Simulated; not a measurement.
# C2H7InN radical: one molecule under many settings, part 2 of 2

Gaussian basis; the settings change from run to run. Earlier steps stand in the parts before.

## 7. HSE06/def2-TZVP

Options: high accuracy.

File in.yaml:

```yaml
crystal:
  periodic: [false, false, false]
  atoms:
    - {symbol: C, position_ang: [-0.559628, 1.330107, 0.171593]}
    - {symbol: N, position_ang: [0.002780, 0.202686, 0.104183]}
    - {symbol: C, position_ang: [0.025935, -0.658639, 1.264049]}
    - {symbol: In, position_ang: [1.126125, -0.513548, -1.865163]}
    - {symbol: H, position_ang: [-0.577119, 1.964675, -0.711372]}
    - {symbol: H, position_ang: [-1.029174, 1.689848, 1.091393]}
    - {symbol: H, position_ang: [-0.437486, -1.611730, 1.001607]}
    - {symbol: H, position_ang: [1.063939, -0.866004, 1.531945]}
    - {symbol: H, position_ang: [-0.493280, -0.217278, 2.120492]}
    - {symbol: H, position_ang: [0.463099, 0.799418, -2.831547]}
    - {symbol: H, position_ang: [0.414799, -2.119523, -1.877189]}
basis:
  gaussian: {orbitals: def2-TZVP}
magnetization: {spin_polarized: true, initial_magnetization: 1}
hamiltonian: {xc: {name: HSE06}}
accuracy: high
output: {forces: true}
```

On the command line:

```
$ dft run in.yaml --threads 4 --pin off --events-out ev --progress --plain --max-ram 10444MiB
```

What it wrote:

```text
Functional definition: HSE06
  name "HSE06"
  cite "Heyd, Scuseria & Ernzerhof, J. Chem. Phys. 118, 8207 (2003) doi:10.1063/1.1564060"
  cite "Krukau, Vydrov, Izmaylov & Scuseria, J. Chem. Phys. 125, 224106 (2006) doi:10.1063/1.2404663"
  cite "Heyd & Scuseria, J. Chem. Phys. 120, 7274 (2004) doi:10.1063/1.1668634"
  cite "Ernzerhof & Perdew, J. Chem. Phys. 109, 3313 (1998) doi:10.1063/1.476928"
  cite "Perdew, Burke & Ernzerhof, Phys. Rev. Lett. 77, 3865 (1996) doi:10.1103/PhysRevLett.77.3865"
  parent pbe
  parameter a = 0.25
  parameter omega = 0.11/bohr
  # The whole range is PBE's own exchange, as in plane waves. The composition of these papers is wPBEh.
  exchange = pbe_x - a*pbe_x_sr(omega) + a*exact_x_sr(omega)
  correlation = pbe_c
3656 factors; integrals over basis functions are off by at most 5.2e-9 eV
127 factors; integrals over basis functions are off by at most 1.8e-9 eV
mean field evaluation 1: about -8831.5797 eV, gradient 5.1e1 eV
mean field evaluation 2: about -8731.8035 eV, gradient 1.3e2 eV
mean field evaluation 4: about -8845.5375 eV, gradient 1.7e1 eV
mean field evaluation 8: about -8846.7057 eV, gradient 2.8e-1 eV
mean field evaluation 16: about -8846.7397 eV, gradient 1.4e-3 eV
mean field evaluation 32: about -8846.7397 eV, gradient 4.5e-8 eV
mean field -8846.73970168 eV, -325.1116875012 hartree, gradient 4.5e-8 eV, S^2 0.752400; 0 other end points of the search recorded, 0 dependent functions left out
the calculation of the forces begins
reference -8846.73970731 eV, -325.1116877080 hartree; 24, 23 occupied and 161, 162 virtual orbitals, 3656 factors
Total energy: -8846.73970731 eV, -325.1116877080 hartree
Atom 0 at    -0.559628     1.330107     0.171593 Å, force    -0.018369     0.036192     0.006195 eV/Å
Atom 1 at     0.002780     0.202686     0.104183 Å, force     0.014919    -0.025464    -0.010241 eV/Å
Atom 2 at     0.025935    -0.658639     1.264049 Å, force    -0.001306    -0.002941     0.008670 eV/Å
Atom 3 at     1.126125    -0.513548    -1.865163 Å, force     0.002229    -0.004722    -0.011826 eV/Å
Atom 4 at    -0.577119     1.964675    -0.711372 Å, force    -0.002482     0.001735     0.001514 eV/Å
Atom 5 at    -1.029174     1.689848     1.091393 Å, force    -0.001663     0.004843     0.002134 eV/Å
Atom 6 at    -0.437486    -1.611730     1.001607 Å, force    -0.002547    -0.005372     0.002025 eV/Å
Atom 7 at     1.063939    -0.866004     1.531945 Å, force     0.004726    -0.002371     0.004361 eV/Å
Atom 8 at    -0.493280    -0.217278     2.120492 Å, force    -0.002516     0.000825     0.007998 eV/Å
Atom 9 at     0.463099     0.799418    -2.831547 Å, force     0.003558     0.002499    -0.006549 eV/Å
Atom 10 at     0.414799    -2.119523    -1.877189 Å, force     0.003452    -0.005225    -0.004280 eV/Å
Dipole moment:    -0.377761     0.345030     0.860023 e Å
```

Run time: 6.5 s. Hardware: 4 threads of AMD EPYC 9R45, shared host; peak memory 1.3 GiB.

Largest force 0.041 eV/Å, dipole 4.81 D, ⟨S²⟩ 0.752.

## 8. wB97M-V/def2-TZVP

in.yaml: that of step 7 with these lines changed.

```diff
@@ -17,4 +17,3 @@
 magnetization: {spin_polarized: true, initial_magnetization: 1}
-hamiltonian: {xc: {name: HSE06}}
-accuracy: high
+hamiltonian: {xc: {name: wB97M-V}}
 output: {forces: true}
```

The command is unchanged.

What it wrote:

```text
Functional definition: wB97M-V
  name "wB97M-V"
  cite "Mardirossian & Head-Gordon, J. Chem. Phys. 144, 214110 (2016) doi:10.1063/1.4952647"
  cite "Becke, J. Chem. Phys. 107, 8554 (1997) doi:10.1063/1.475007"
  cite "Vydrov & Van Voorhis, J. Chem. Phys. 133, 244103 (2010) doi:10.1063/1.3521275"
  # Of w^i u^j: cxij and so on, Table III.
  parameter omega = 0.3/bohr
  parameter cx = 0.15
  parameter cx01 = 1.007
  parameter cx10 = 0.259
  parameter css00 = 0.443
  parameter css04 = -1.437
  parameter css10 = -4.535
  parameter css20 = -3.390
  parameter css43 = 4.278
  parameter cos00 = 1.000
  parameter cos10 = 1.358
  parameter cos20 = 2.924
  parameter cos21 = -8.812
  parameter cos60 = -1.390
  parameter cos61 = 9.142
  parameter b = 6.0
  parameter c = 0.01
  gx(w, u) = 1 - cx + cx01*u + cx10*w
  gss(w, u) = css00 + css04*u^4 + css10*w + css20*w^2 + css43*w^4*u^3
  gos(w, u) = cos00 + cos10*w + (cos20 + cos21*u)*w^2 + (cos60 + cos61*u)*w^6
  exchange = spin_sum(e_x_unif_sr(omega)*gx(b97_w, b97_u_x)) + cx*exact_x_sr(omega) + exact_x_lr(omega)
  correlation = spin_sum(e_c_pw_mod_same_spin*gss(b97_w, b97_u_same))
      + integral(e_c_pw_mod_opposite_spin*gos(b97_w_opposite, b97_u_opposite)) + vv10(b, c)
1247 factors; their error is unknown
342 factors; integrals over basis functions are off by at most 1.2e-5 eV
mean field evaluation 1: about -8837.9608 eV, gradient 4.0e1 eV
mean field evaluation 2: about -8821.8627 eV, gradient 7.0e1 eV
mean field evaluation 4: about -8847.3635 eV, gradient 5.9e0 eV
mean field evaluation 8: about -8848.0321 eV, gradient 4.6e-1 eV
mean field evaluation 16: about -8848.0579 eV, gradient 7.2e-3 eV
mean field -8848.05793708 eV, -325.1601317585 hartree, gradient 3.3e-5 eV, S^2 0.752094; 0 other end points of the search recorded, 0 dependent functions left out
the calculation of the forces begins
reference -8848.05800578 eV, -325.1601342834 hartree; 24, 23 occupied and 161, 162 virtual orbitals, 1247 factors
Total energy: -8848.05800578 eV, -325.1601342834 hartree
Atom 0 at    -0.559628     1.330107     0.171593 Å, force    -0.000338     0.021131    -0.017044 eV/Å
Atom 1 at     0.002780     0.202686     0.104183 Å, force    -0.047777     0.239481    -0.151637 eV/Å
Atom 2 at     0.025935    -0.658639     1.264049 Å, force     0.009786    -0.221388     0.260301 eV/Å
Atom 3 at     1.126125    -0.513548    -1.865163 Å, force     0.013996    -0.028108    -0.082173 eV/Å
Atom 4 at    -0.577119     1.964675    -0.711372 Å, force     0.011638    -0.042251     0.056560 eV/Å
Atom 5 at    -1.029174     1.689848     1.091393 Å, force     0.019351    -0.046121    -0.056381 eV/Å
Atom 6 at    -0.437486    -1.611730     1.001607 Å, force     0.023240     0.066604     0.015240 eV/Å
Atom 7 at     1.063939    -0.866004     1.531945 Å, force    -0.063611     0.022639    -0.016657 eV/Å
Atom 8 at    -0.493280    -0.217278     2.120492 Å, force     0.027212    -0.022442    -0.046408 eV/Å
Atom 9 at     0.463099     0.799418    -2.831547 Å, force     0.000312    -0.062249     0.041893 eV/Å
Atom 10 at     0.414799    -2.119523    -1.877189 Å, force     0.006190     0.072705    -0.003694 eV/Å
Dipole moment:    -0.387026     0.369043     0.890418 e Å
```

It took 4.6 s on 4 threads of AMD EPYC 9R45, shared host; peak memory 0.84 GiB.

Largest force 0.342 eV/Å, dipole 4.99 D, ⟨S²⟩ 0.752.

## 9. PBE/def2-mTZVPP

Options: charge +1, multiplicity 1, atoms shaken by 0.03 Å, finite nuclei, D4 dispersion, relativity set to scalar.

File in.yaml:

```yaml
crystal:
  periodic: [false, false, false]
  atoms:
    - {symbol: C, position_ang: [-0.562251, 1.286788, 0.149902]}
    - {symbol: N, position_ang: [-0.063521, 0.244240, 0.157254]}
    - {symbol: C, position_ang: [0.037005, -0.720208, 1.276269]}
    - {symbol: In, position_ang: [1.143685, -0.505430, -1.858322]}
    - {symbol: H, position_ang: [-0.627693, 1.987483, -0.730407]}
    - {symbol: H, position_ang: [-1.011568, 1.670905, 1.120673]}
    - {symbol: H, position_ang: [-0.462213, -1.636772, 0.948018]}
    - {symbol: H, position_ang: [1.064842, -0.906939, 1.547523]}
    - {symbol: H, position_ang: [-0.452313, -0.248829, 2.081958]}
    - {symbol: H, position_ang: [0.508528, 0.814460, -2.844133]}
    - {symbol: H, position_ang: [0.409794, -2.138463, -1.890116]}
basis:
  gaussian: {orbitals: def2-mTZVPP, nuclear_model: gaussian}
total_charge: 1
hamiltonian: {xc: {name: PBE}, dispersion: d4, pseudopotentials: {relativity: scalar}}
output: {forces: true}
```

Same command.

What it wrote, cut to the lines that bear on the results:

```text
Functional definition: PBE
  name "PBE"
  cite "Perdew, Burke & Ernzerhof, Phys. Rev. Lett. 77, 3865 (1996) doi:10.1103/PhysRevLett.77.3865"
  parent pbe
[...]
1292 factors; their error is unknown
[...]
mean field -8840.78805782 eV, -324.8929686237 hartree, gradient 1.6e-5 eV, S^2 0.000000; 0 other end points of the search recorded, 0 dependent functions left out
[...]
reference -8840.78811727 eV, -324.8929708083 hartree; 23, 23 occupied and 110, 110 virtual orbitals, 1292 factors
Total energy: -8840.97194126 eV, -324.8997262152 hartree
Relativity: scalar
Atom 0 at    -0.562251     1.286788     0.149902 Å, force    -5.174401    10.238226     1.266111 eV/Å
Atom 1 at    -0.063521     0.244240     0.157254 Å, force     6.312416   -10.368800    -1.515723 eV/Å
Atom 2 at     0.037005    -0.720208     1.276269 Å, force    -0.437590     0.638224    -1.356592 eV/Å
Atom 3 at     1.143685    -0.505430    -1.858322 Å, force    -2.470687    -0.229033    -0.211805 eV/Å
Atom 4 at    -0.627693     1.987483    -0.730407 Å, force     0.186801    -0.611012     0.503245 eV/Å
Atom 5 at    -1.011568     1.670905     1.120673 Å, force    -0.043830     0.050163    -0.787424 eV/Å
Atom 6 at    -0.462213    -1.636772     0.948018 Å, force    -0.003512    -0.164736     0.181604 eV/Å
Atom 7 at     1.064842    -0.906939     1.547523 Å, force     0.645798    -0.128248    -0.083952 eV/Å
Atom 8 at    -0.452313    -0.248829     2.081958 Å, force    -0.885567     0.258822     1.612429 eV/Å
Atom 9 at     0.508528     0.814460    -2.844133 Å, force     0.872030     0.119643     0.186989 eV/Å
Atom 10 at     0.409794    -2.138463    -1.890116 Å, force     0.998541     0.196752     0.205118 eV/Å
Dipole moment:     0.052543     0.201395     0.468162 e Å
```

Wall time 0.6 s (4 threads of AMD EPYC 9R45, shared host).

Largest force 12.233 eV/Å.

## 10. The runs in one table

```tsv
level	charge	multiplicity	geometry	functions	energy (eV)	time
RPBE/def2-TZVP	0	2	shaken	185	-8851.804	1.1 s
PBE/def2-SVPD	0	2	relaxed, point charge	148	-8843.407	0.6 s
r2SCAN50/STO-3G	0	2	scaled	49	-158319.828	2.1 s
rPW86-PBE/def2-TZVP	1	1	relaxed	185	-8859.148	1.6 s
PBE/def2-SVPD	1	1	relaxed, point charge	148	-8834.323	1.1 s
HSE06/def2-TZVP	0	2	relaxed	185	-8846.740	6.5 s
wB97M-V/def2-TZVP	0	2	relaxed	185	-8848.058	4.6 s
PBE/def2-mTZVPP	1	1	shaken	133	-8840.972	0.6 s
```

## 11. Summary of results

This closing draws on all 2 parts.

| quantity | value |
| --- | --- |
| runs | 8 |
| quickest | PBE/def2-SVPD, 0.6 s |
| slowest | HSE06/def2-TZVP, 6.5 s |
| spread of total energies, same state and geometry | 1.3 eV |
| dipole, same state and geometry | 4.81 to 4.99 D |

**Reading.** HSE06/def2-TZVP took 11 times as long as PBE/def2-SVPD. The jobs differ in tasks and options as well as level. The totals spread over 1 eV; they can't be compared across methods or bases. At the PBE0-D4/def2-TZVP geometry and in the same state, the sound runs without point charges leave forces up to 0.34 eV/Å (wB97M-V/def2-TZVP), against 15.9 eV/Å where the atoms were moved.
